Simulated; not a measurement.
Runs of the program on YbH3. Symmetry: Fm-3m, No. 225, cubic system. Conventional cell: a = 5.210 Å, b = 5.210 Å, c = 5.210 Å, α = 90.00°, β = 90.00°, γ = 90.00°. Yb (site symmetry m-3m) is surrounded by 8 H at 2.26 Å. H (site symmetry m-3m) has 8 H at 2.26 Å as nearest neighbours. H (site symmetry -43m) is surrounded by 4 Yb at 2.26 Å and 4 H at 2.26 Å. The cell comes from a database or a generator and needn't be the stable form of this composition.

| level | U | hubbard projectors | double counting | gap on the mesh (eV) | pressure (GPa) | moment (μB) |
| --- | --- | --- | --- | --- | --- | --- |
| PBE+U | Yb f U = 4 eV | ortho-atomic (the default) | fll (the default) | none | -3.6 | 0.36 |
| PBE+U | Yb f U = 8 eV | ortho-atomic (the default) | fll (the default) | none | -0.9 | (c) |
| PBE | - | - | - | none | (a) | 0.17 |
| PBE+U | Yb f U = 2 eV | ortho-atomic (the default) | fll (the default) | none | -4.3 | (b) |
| PBE+U | Yb f U = 1 eV | ortho-atomic (the default) | fll (the default) | none | -4.9 | 0.15 |

Alike in all rows: task projected density of states; potentials or basis built-in PAW; spin collinear, ferromagnetic start; cell as given; k mesh 9 × 9 × 9; cutoff (eV) 420; smearing fermi-dirac 0.05 eV.

Problem. Fill in the values left out.

Solution. (a) -5.4; (b) 0.33; (c) 0.00.

Caveats: spin-orbit coupling is left out, which moves the levels of the heavy elements; the magnetic or orbital state may not be the lowest (some runs); without U or exact exchange the f levels are misplaced, which can close gaps and shift moments and volumes (some runs).

A k mesh can miss the band edges, and the runs leave out spin-orbit coupling on Yb.

A gap of «none» marks a metal or a gap under the smearing width.

Timing: 5 timed runs behind this (inputs of 4 atoms) took 5.9 to 54 s of wall time each (median 33 s), on 2 threads of Arm Neoverse V2. Launch command: `dft run input.yaml --threads 2 --pin off --max-ram 5632MiB --backend cpu --events-out ev --progress --plain --runs-dir out`. The hosts were shared, so the times are rough. The program was a development build.
